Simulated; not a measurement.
# SiO₂ with one O vacancy: a line through an energy map, part 2 of 2

One line of a two-coordinate grid on SiO₂ with one O vacancy (17 atoms in the cell, cell charge +2): shift of O12 across the path, along a normal is varied, at path of O12 from its site (0) to the vacancy (1), 2.596 Å = −0.125.

DFT LDA+D3(BJ), scalar-relativistic, plane waves, PAW. Earlier steps stand in the parts before.

## (8) Point (−0.125, 0.000 Å)

File input.yaml:

```yaml
crystal:
  lattice:
    - [-2.3787273191, 4.120076574, 0.0]
    - [0.0, 0.0, 5.2863858066]
    - [7.1361819573, 4.120076574, 0.0]
  atoms:
    - { symbol: Si, position: [0.7721166576, 0.6666666667, 0.2278833424] }
    - { symbol: Si, position: [0.2721166576, 0.6666666667, 0.7278833424] }
    - { symbol: Si, position: [0.9557666849, 0.3333333333, 0.5] }
    - { symbol: Si, position: [0.4557666849, 0.3333333333, 0.0] }
    - { symbol: Si, position: [0.2721166576, 0.0, 0.2721166576] }
    - { symbol: Si, position: [0.7721166576, 0.0, 0.7721166576] }
    - { symbol: O, position: [0.2605084505, 0.2318883812, 0.1450650674] }
    - { symbol: O, position: [0.7605084505, 0.2318883812, 0.6450650674] }
    - { symbol: O, position: [0.0873433758, 0.8985550478, 0.797213241] }
    - { symbol: O, position: [0.6521481737, 0.5652217145, 0.0577216916] }
    - { symbol: O, position: [0.1521481737, 0.5652217145, 0.5577216916] }
    - { symbol: O, position: [0.1498433758, 0.7518061902, 0.1909834487] }
    - { symbol: O, position: [0.5873433758, 0.7681116188, 0.702786759] }
    - { symbol: O, position: [0.1521481737, 0.1014449522, 0.4422783084] }
    - { symbol: O, position: [0.6521481737, 0.1014449522, 0.9422783084] }
    - { symbol: O, position: [0.7605084505, 0.4347782855, 0.3549349326] }
    - { symbol: O, position: [0.2605084505, 0.4347782855, 0.8549349326] }
total_charge: 2
basis:
  ecutwfc: 420
kpoints:
  mp_grid: { grid: [4, 4, 4] }
hamiltonian:
  xc: lda
  pseudopotentials: { kind: paw, paw: { folder: soft_1 } }
  dispersion: d3bj
scf:
  occupations: { method: gaussian, width: 0.05 }
output:
  forces: true
  stress: true
  eigenvalues: true
  write_density: true
  write_potential: true
  elf: true
  volumetric_format: npy
```

Run with:

```sh
> dft run input.yaml --threads 4 --pin off --max-ram 8192MiB --backend cpu --events-out ev --progress --plain --runs-dir out
```

The program printed, shortened:

```text
Warning: <dir> the record states the generating functional pbe (its physics header spells it `PBE`), which answers neither for hamiltonian.xc's functional nor for the lda family's — results may be inconsistent (PPs are generated against a specific XC)
[...]
Warning: the engine holds no damping parameters fitted to this dispersion correction and functional, so the run takes those fitted to pbe (hamiltonian.dispersion, under Limitations)
Warning: RAYON_NUM_THREADS=4 ignored (pool sized by the plan → 4); use --threads N
[...]
Pseudopotentials: kind: paw
Pseudopotential: Si, paw, valence charge 4, recommended cutoff 420 eV (normal), <dir>
Pseudopotential: O, paw, valence charge 6, recommended cutoff 420 eV (normal), <dir>
Functional definition: SPW92
[...]
Crystal: 17 atoms, lattice volume = 207.238 Å³
Basis set: ecut = 420 eV, 4009 PW (Γ)
Bands: 61, of which v1, the nominal top of the filled ones, is band 44 counted from 1 (43 counted from 0)
Symmetry: 1 space group operations
Space group: P1 (ITA 1), of the structure as read, at distance tolerance 5.9e-5 Å
k-points: 36 of 64 (time reversal used)
[...]
SCF iter   1: F=—  HF=-9805.139421 eV  |F-HF|=—  |Δ(HF+E_count)|=         —  Δρ=1.72e-1  dr2=6.21e1  ethr=3.10e-3  ⟨swp⟩=6.0  Hψ=9951  notcnv=0  defer=104
[...]
SCF iter  12: F=-9786.456251 eV  HF=-9786.456251 eV  |F-HF|=3.67e-9  |Δ(HF+E_count)|=   1.19e-8  Δρ=1.34e-6  dr2=5.03e-9  ethr=1.14e-10  ⟨swp⟩=22.1  Hψ=21595  notcnv=0
[...]
SCF converged after 12 iterations
Free energy (F): -9786.456251 eV
[...]
E sigma→0 (E₀):  -9786.449151 eV
Entropy (-TS):   -0.014199 eV (-0.835 meV/atom)
Fermi energy:    2.891253 eV
[...]
--- Forces (eV/Å), atoms counted from 1 ---
  atom   1  Si    -2.84610574     1.88905976    -1.88676285
  atom   2  Si     0.09262877    -0.18698360    -0.24149302
  atom   3  Si     1.41450733     1.54111437     0.96050855
  atom   4  Si    -1.02740947    -1.08359493    -0.50756787
  atom   5  Si     0.66036439    -1.26507557     2.33159136
  atom   6  Si    -0.15541350     0.05942020     0.04745682
  atom   7  O      0.75946220     0.92638179    -0.74940267
  atom   8  O     -0.30180164    -0.25153971    -0.01163125
[...]
--- Stress (GPa, compression-positive) ---
        0.944961       2.022661      -0.114657
        2.022661       0.132874       0.472372
       -0.114656       0.472372       2.312002
  P = ⅓ Tr σ = 1.1299 GPa (11.299 kbar)
--- Band table (eV; the first three rows and the last of 36) ---
[...]
```

It took 7.2 s on 4 threads of Intel Xeon 6975P-C (Granite Rapids), shared host; peak memory 0.81 GiB.

## (9) Changing settings: chi_scale 0.1, mixing.algorithm anderson, mixing.beta 0.7, mixing.ndim 2, ecutwfc left out

Edit input.yaml of step 8 so:

```diff
@@ -24,4 +24,2 @@
 total_charge: 2
-basis:
-  ecutwfc: 420
 kpoints:
@@ -34,9 +32,7 @@
   occupations: { method: gaussian, width: 0.05 }
+  initial_density: { chi_scale: 0.1 }
+  mixing: { algorithm: anderson, beta: 0.7, ndim: 2 }
 output:
   forces: true
+  eigenvalues: true
   stress: true
-  eigenvalues: true
-  write_density: true
-  write_potential: true
-  elf: true
-  volumetric_format: npy
```

Run with:

```sh
> dft run input.yaml --threads 4 --pin off --max-ram 8192MiB --backend cpu --events-out ev --progress --plain --runs-dir out
```

The program printed, shortened:

```text
Warning: <dir> the record states the generating functional pbe (its physics header spells it `PBE`), which answers neither for hamiltonian.xc's functional nor for the lda family's — results may be inconsistent (PPs are generated against a specific XC)
[...]
Warning: the engine holds no damping parameters fitted to this dispersion correction and functional, so the run takes those fitted to pbe (hamiltonian.dispersion, under Limitations)
Warning: RAYON_NUM_THREADS=4 ignored (pool sized by the plan → 4); use --threads N
[...]
Pseudopotentials: kind: paw
Pseudopotential: Si, paw, valence charge 4, recommended cutoff 420 eV (normal), <dir>
Pseudopotential: O, paw, valence charge 6, recommended cutoff 420 eV (normal), <dir>
Functional definition: SPW92
[...]
Crystal: 17 atoms, lattice volume = 207.238 Å³
Basis set: ecut = 420 eV, 4009 PW (Γ)
Bands: 61, of which v1, the nominal top of the filled ones, is band 44 counted from 1 (43 counted from 0)
Symmetry: 1 space group operations
Space group: P1 (ITA 1), of the structure as read, at distance tolerance 5.9e-5 Å
k-points: 36 of 64 (time reversal used)
[...]
SCF iter  39: F=-9786.456251 eV  HF=-9786.456251 eV  |F-HF|=1.90e-8  |Δ(HF+E_count)|=  1.82e-12  Δρ=3.11e-6  dr2=2.09e-8  ethr=2.37e-11  ⟨swp⟩=2.9  Hψ=7882  notcnv=0
[...]
SCF converged after 39 iterations
Free energy (F): -9786.456251 eV
[...]
E sigma→0 (E₀):  -9786.449151 eV
Entropy (-TS):   -0.014199 eV (-0.835 meV/atom)
Fermi energy:    2.891277 eV
[...]
--- Forces (eV/Å), atoms counted from 1 ---
  atom   1  Si    -2.84609887     1.88904788    -1.88667940
  atom   2  Si     0.09250822    -0.18690145    -0.24143522
  atom   3  Si     1.41454245     1.54108914     0.96047354
  atom   4  Si    -1.02733692    -1.08350317    -0.50756602
  atom   5  Si     0.66030504    -1.26505934     2.33152508
  atom   6  Si    -0.15543560     0.05928893     0.04741843
  atom   7  O      0.75946020     0.92636664    -0.74939008
  atom   8  O     -0.30181751    -0.25151691    -0.01164009
[...]
--- Stress (GPa, compression-positive) ---
        0.943945       2.022911      -0.114470
        2.022911       0.131713       0.471972
       -0.114470       0.471973       2.310880
  P = ⅓ Tr σ = 1.1288 GPa (11.288 kbar)
--- Band table (eV; the first three rows and the last of 36) ---
[...]
```

It took 42 s on 4 threads of Intel Xeon 6975P-C (Granite Rapids), shared host; peak memory 1.3 GiB.

| run | ending | energy change | pressure (GPa) | gap (eV) | force (eV/Å) | cycles | time |
| --- | --- | --- | --- | --- | --- | --- | --- |
| step 8 | converged | 0 | 1.1 | 0.00 | 3.90 | 12 | 7.2 s |
| variant | converged | 0.0 meV/atom | 1.1 | 0.00 | 3.90 | 39 | 42 s |

Same state: the changed start and mixing leaves the energy within 0.5 meV/atom.

## (10) Point (−0.125, 0.125 Å)

Edit input.yaml of step 8 so:

```diff
@@ -17,3 +17,3 @@
     - { symbol: O, position: [0.1521481737, 0.5652217145, 0.5577216916] }
-    - { symbol: O, position: [0.1498433758, 0.7518061902, 0.1909834487] }
+    - { symbol: O, position: [0.1557918239, 0.7453323258, 0.2051634807] }
     - { symbol: O, position: [0.5873433758, 0.7681116188, 0.702786759] }
```

Run with:

```sh
> dft run input.yaml --threads 4 --pin off --max-ram 8192MiB --backend cpu --events-out ev --progress --plain --runs-dir out
```

The program printed, shortened:

```text
Warning: <dir> the record states the generating functional pbe (its physics header spells it `PBE`), which answers neither for hamiltonian.xc's functional nor for the lda family's — results may be inconsistent (PPs are generated against a specific XC)
[...]
Warning: the engine holds no damping parameters fitted to this dispersion correction and functional, so the run takes those fitted to pbe (hamiltonian.dispersion, under Limitations)
Warning: RAYON_NUM_THREADS=4 ignored (pool sized by the plan → 4); use --threads N
[...]
Pseudopotentials: kind: paw
Pseudopotential: Si, paw, valence charge 4, recommended cutoff 420 eV (normal), <dir>
Pseudopotential: O, paw, valence charge 6, recommended cutoff 420 eV (normal), <dir>
Functional definition: SPW92
[...]
Crystal: 17 atoms, lattice volume = 207.238 Å³
Basis set: ecut = 420 eV, 4009 PW (Γ)
Bands: 61, of which v1, the nominal top of the filled ones, is band 44 counted from 1 (43 counted from 0)
Symmetry: 1 space group operations
Space group: P1 (ITA 1), of the structure as read, at distance tolerance 5.9e-5 Å
k-points: 36 of 64 (time reversal used)
[...]
SCF iter   1: F=—  HF=-9805.234620 eV  |F-HF|=—  |Δ(HF+E_count)|=         —  Δρ=1.72e-1  dr2=6.22e1  ethr=3.10e-3  ⟨swp⟩=6.0  Hψ=9967  notcnv=0  defer=100
[...]
SCF iter  14: F=-9786.455579 eV  HF=-9786.455579 eV  |F-HF|=2.68e-8  |Δ(HF+E_count)|=   2.39e-8  Δρ=2.33e-6  dr2=3.89e-8  ethr=1.14e-10  ⟨swp⟩=22.5  Hψ=21921  notcnv=0
[...]
SCF converged after 14 iterations
Free energy (F): -9786.455579 eV
[...]
E sigma→0 (E₀):  -9786.448176 eV
Entropy (-TS):   -0.014807 eV (-0.871 meV/atom)
Fermi energy:    2.881991 eV
[...]
--- Forces (eV/Å), atoms counted from 1 ---
  atom   1  Si    -2.53766873     2.05794342    -2.02347651
  atom   2  Si     0.04803584    -0.22434162    -0.25497372
  atom   3  Si     1.31124784     1.54575226     0.93655708
  atom   4  Si    -1.07535812    -1.08385936    -0.51037332
  atom   5  Si     0.95644599    -0.81740475     3.10240056
  atom   6  Si    -0.18292389     0.04226905     0.05592786
  atom   7  O      0.78175046     0.86465191    -0.93223325
  atom   8  O     -0.26558601    -0.25054268    -0.01954708
[...]
--- Stress (GPa, compression-positive) ---
        1.596178       2.100551       0.073834
        2.100550      -0.091571       0.925934
        0.073832       0.925933       3.082960
  P = ⅓ Tr σ = 1.5292 GPa (15.292 kbar)
--- Band table (eV; the first three rows and the last of 36) ---
[...]
```

It took 7.9 s on 4 threads of Intel Xeon 6975P-C (Granite Rapids), shared host; peak memory 0.81 GiB.

## (11) Point (−0.125, 0.250 Å)

Edit input.yaml of step 10 so:

```diff
@@ -17,3 +17,3 @@
     - { symbol: O, position: [0.1521481737, 0.5652217145, 0.5577216916] }
-    - { symbol: O, position: [0.1557918239, 0.7453323258, 0.2051634807] }
+    - { symbol: O, position: [0.1617402719, 0.7388584614, 0.2193435128] }
     - { symbol: O, position: [0.5873433758, 0.7681116188, 0.702786759] }
```

Run with:

```sh
> dft run input.yaml --threads 4 --pin off --max-ram 8192MiB --backend cpu --events-out ev --progress --plain --runs-dir out
```

The program printed, shortened:

```text
[...]
SCF converged after 14 iterations
Free energy (F): -9786.375096 eV
[...]
E sigma→0 (E₀):  -9786.367485 eV
Entropy (-TS):   -0.015221 eV (-0.895 meV/atom)
Fermi energy:    2.878106 eV
[...]
--- Forces (eV/Å), atoms counted from 1 ---
  atom   1  Si    -2.22607806     2.18263007    -2.15448135
  atom   2  Si     0.00664000    -0.25575039    -0.26447477
  atom   3  Si     1.21455738     1.55217083     0.90611417
  atom   4  Si    -1.13535053    -1.08175603    -0.51050851
  atom   5  Si     1.13799489    -0.52477927     3.71481852
  atom   6  Si    -0.20867269     0.02650462     0.06119439
  atom   7  O      0.81162867     0.80211701    -1.10877263
  atom   8  O     -0.23243854    -0.25122342    -0.02383077
[...]
--- Stress (GPa, compression-positive) ---
        2.175432       2.067254       0.189551
        2.067252      -0.423389       1.245510
        0.189550       1.245509       3.780379
  P = ⅓ Tr σ = 1.8441 GPa (18.441 kbar)
--- Band table (eV; the first three rows and the last of 36) ---
[...]
```

Run time: 7.4 s. Hardware: 4 threads of Intel Xeon 6975P-C (Granite Rapids), shared host; peak memory 0.8 GiB.

## (12) Point (−0.125, 0.375 Å)

Edit input.yaml of step 11 so:

```diff
@@ -17,3 +17,3 @@
     - { symbol: O, position: [0.1521481737, 0.5652217145, 0.5577216916] }
-    - { symbol: O, position: [0.1617402719, 0.7388584614, 0.2193435128] }
+    - { symbol: O, position: [0.16768872, 0.7323845969, 0.2335235448] }
     - { symbol: O, position: [0.5873433758, 0.7681116188, 0.702786759] }
```

Run with:

```sh
> dft run input.yaml --threads 4 --pin off --max-ram 8192MiB --backend cpu --events-out ev --progress --plain --runs-dir out
```

The program printed, shortened:

```text
[...]
SCF converged after 14 iterations
Free energy (F): -9786.233160 eV
[...]
E sigma→0 (E₀):  -9786.225429 eV
Entropy (-TS):   -0.015462 eV (-0.910 meV/atom)
Fermi energy:    2.882121 eV
[...]
--- Forces (eV/Å), atoms counted from 1 ---
  atom   1  Si    -1.90956820     2.25055725    -2.27710691
  atom   2  Si    -0.02997635    -0.28107808    -0.26930551
  atom   3  Si     1.13192483     1.56386182     0.87088683
  atom   4  Si    -1.21132168    -1.08086934    -0.50953763
  atom   5  Si     1.23785873    -0.40637359     4.02860891
  atom   6  Si    -0.23450555     0.01360973     0.06216657
  atom   7  O      0.84913635     0.74010259    -1.27574289
  atom   8  O     -0.20406053    -0.25398805    -0.02400805
[...]
--- Stress (GPa, compression-positive) ---
        2.705131       1.961992       0.250965
        1.961991      -0.820137       1.385794
        0.250964       1.385793       4.236927
  P = ⅓ Tr σ = 2.0406 GPa (20.406 kbar)
--- Band table (eV; the first three rows and the last of 36) ---
[...]
```

It took 7.7 s on 4 threads of Intel Xeon 6975P-C (Granite Rapids), shared host; peak memory 0.81 GiB.

## (13) Point (−0.125, 0.500 Å)

Edit input.yaml of step 12 so:

```diff
@@ -17,3 +17,3 @@
     - { symbol: O, position: [0.1521481737, 0.5652217145, 0.5577216916] }
-    - { symbol: O, position: [0.16768872, 0.7323845969, 0.2335235448] }
+    - { symbol: O, position: [0.1736371681, 0.7259107325, 0.2477035768] }
     - { symbol: O, position: [0.5873433758, 0.7681116188, 0.702786759] }
```

Run with:

```sh
> dft run input.yaml --threads 4 --pin off --max-ram 8192MiB --backend cpu --events-out ev --progress --plain --runs-dir out
```

The program printed, shortened:

```text
Warning: <dir> the record states the generating functional pbe (its physics header spells it `PBE`), which answers neither for hamiltonian.xc's functional nor for the lda family's — results may be inconsistent (PPs are generated against a specific XC)
[...]
Warning: the engine holds no damping parameters fitted to this dispersion correction and functional, so the run takes those fitted to pbe (hamiltonian.dispersion, under Limitations)
Warning: RAYON_NUM_THREADS=4 ignored (pool sized by the plan → 4); use --threads N
[...]
Pseudopotentials: kind: paw
Pseudopotential: Si, paw, valence charge 4, recommended cutoff 420 eV (normal), <dir>
Pseudopotential: O, paw, valence charge 6, recommended cutoff 420 eV (normal), <dir>
Functional definition: SPW92
[...]
Crystal: 17 atoms, lattice volume = 207.238 Å³
Basis set: ecut = 420 eV, 4009 PW (Γ)
Bands: 61, of which v1, the nominal top of the filled ones, is band 44 counted from 1 (43 counted from 0)
Symmetry: 1 space group operations
Space group: P1 (ITA 1), of the structure as read, at distance tolerance 5.9e-5 Å
k-points: 36 of 64 (time reversal used)
[...]
SCF iter   1: F=—  HF=-9804.983730 eV  |F-HF|=—  |Δ(HF+E_count)|=         —  Δρ=1.72e-1  dr2=6.25e1  ethr=3.10e-3  ⟨swp⟩=6.0  Hψ=9990  notcnv=0  defer=100
[...]
SCF iter  14: F=-9786.040137 eV  HF=-9786.040137 eV  |F-HF|=2.65e-8  |Δ(HF+E_count)|=   1.35e-8  Δρ=2.67e-6  dr2=3.71e-8  ethr=1.14e-10  ⟨swp⟩=22.1  Hψ=21755  notcnv=0
[...]
SCF converged after 14 iterations
Free energy (F): -9786.040137 eV
[...]
E sigma→0 (E₀):  -9786.032326 eV
Entropy (-TS):   -0.015620 eV (-0.919 meV/atom)
Fermi energy:    2.896403 eV
[...]
--- Forces (eV/Å), atoms counted from 1 ---
  atom   1  Si    -1.58930948     2.24792144    -2.38912864
  atom   2  Si    -0.06004418    -0.29889337    -0.26737803
  atom   3  Si     1.06992447     1.58139834     0.83077680
  atom   4  Si    -1.30570181    -1.08368237    -0.50963239
  atom   5  Si     1.31452264    -0.43048557     3.95716104
  atom   6  Si    -0.26238882     0.00493857     0.05784418
  atom   7  O      0.89428038     0.68011041    -1.42967202
  atom   8  O     -0.18167002    -0.25867356    -0.01942999
[...]
--- Stress (GPa, compression-positive) ---
        3.196891       1.827790       0.309713
        1.827789      -1.205100       1.356358
        0.309713       1.356357       4.328922
  P = ⅓ Tr σ = 2.1069 GPa (21.069 kbar)
--- Band table (eV; the first three rows and the last of 36) ---
[...]
```

It took 7.6 s on 4 threads of Intel Xeon 6975P-C (Granite Rapids), shared host; peak memory 0.8 GiB.

## (14) What came out

This closing draws on all 2 parts.

```
shift of O12 across the path, along a normal (Å)  step  energy (eV)  slope (eV per Å)  band gap on the k-mesh (eV)  largest force on an atom (eV/Å)
                                          −0.500     3          1.1             −4.18                        0.029                             5.47
                                          −0.375     5          0.7             −3.25                        0.021                             4.73
                                          −0.250     6         0.32             −2.24                        0.013                             4.07
                                          −0.125     7         0.10             −1.25                        0.006                             3.98
                                           0.000     8          0.0             −0.37                        0.000                             3.90
                                           0.125    10          0.0              0.35                        0.000                             3.87
                                           0.250    11         0.08              0.91                        0.000                             4.22
                                           0.375    12         0.22              1.35                        0.000                             4.36
                                           0.500    13         0.42              1.74                        0.000                             4.19
```

Energies count from the lowest point of the line. Slopes come from the forces (and the stress, where the cell changes), not from differences of energies.

| run | outcome |
| --- | --- |
| step 4, run with mp_grid.grid [6, 6, 6] (against step 3) | 0.0 meV/atom; the Fermi level moves into a band, so no gap parts filled from empty levels (it was 0.03 eV) |
| step 9, run with chi_scale 0.1, mixing.algorithm anderson, mixing.beta 0.7, mixing.ndim 2, ecutwfc left out (against step 8) | 0.0 meV/atom |

**Reading.** Along the line the energy is lowest at 0.000 Å. A fit to energies and slopes at the lowest point and its two neighbours puts the minimum at 0.0606 Å, with a curvature of about 5.8 eV per Å². The highest point computed, at −0.500 Å, lies 1.1 eV above the lowest. The gap on the mesh reads zero on part of the line; semilocal functionals close small gaps early. This is one cut through a surface in two coordinates; the map's lowest point lies off it. The cell is charged and small, and no correction for images or background is made. The gap on the mesh closes on part of the grid. Spin polarisation is off in the runs that give these values; a magnetic solution could lie lower.
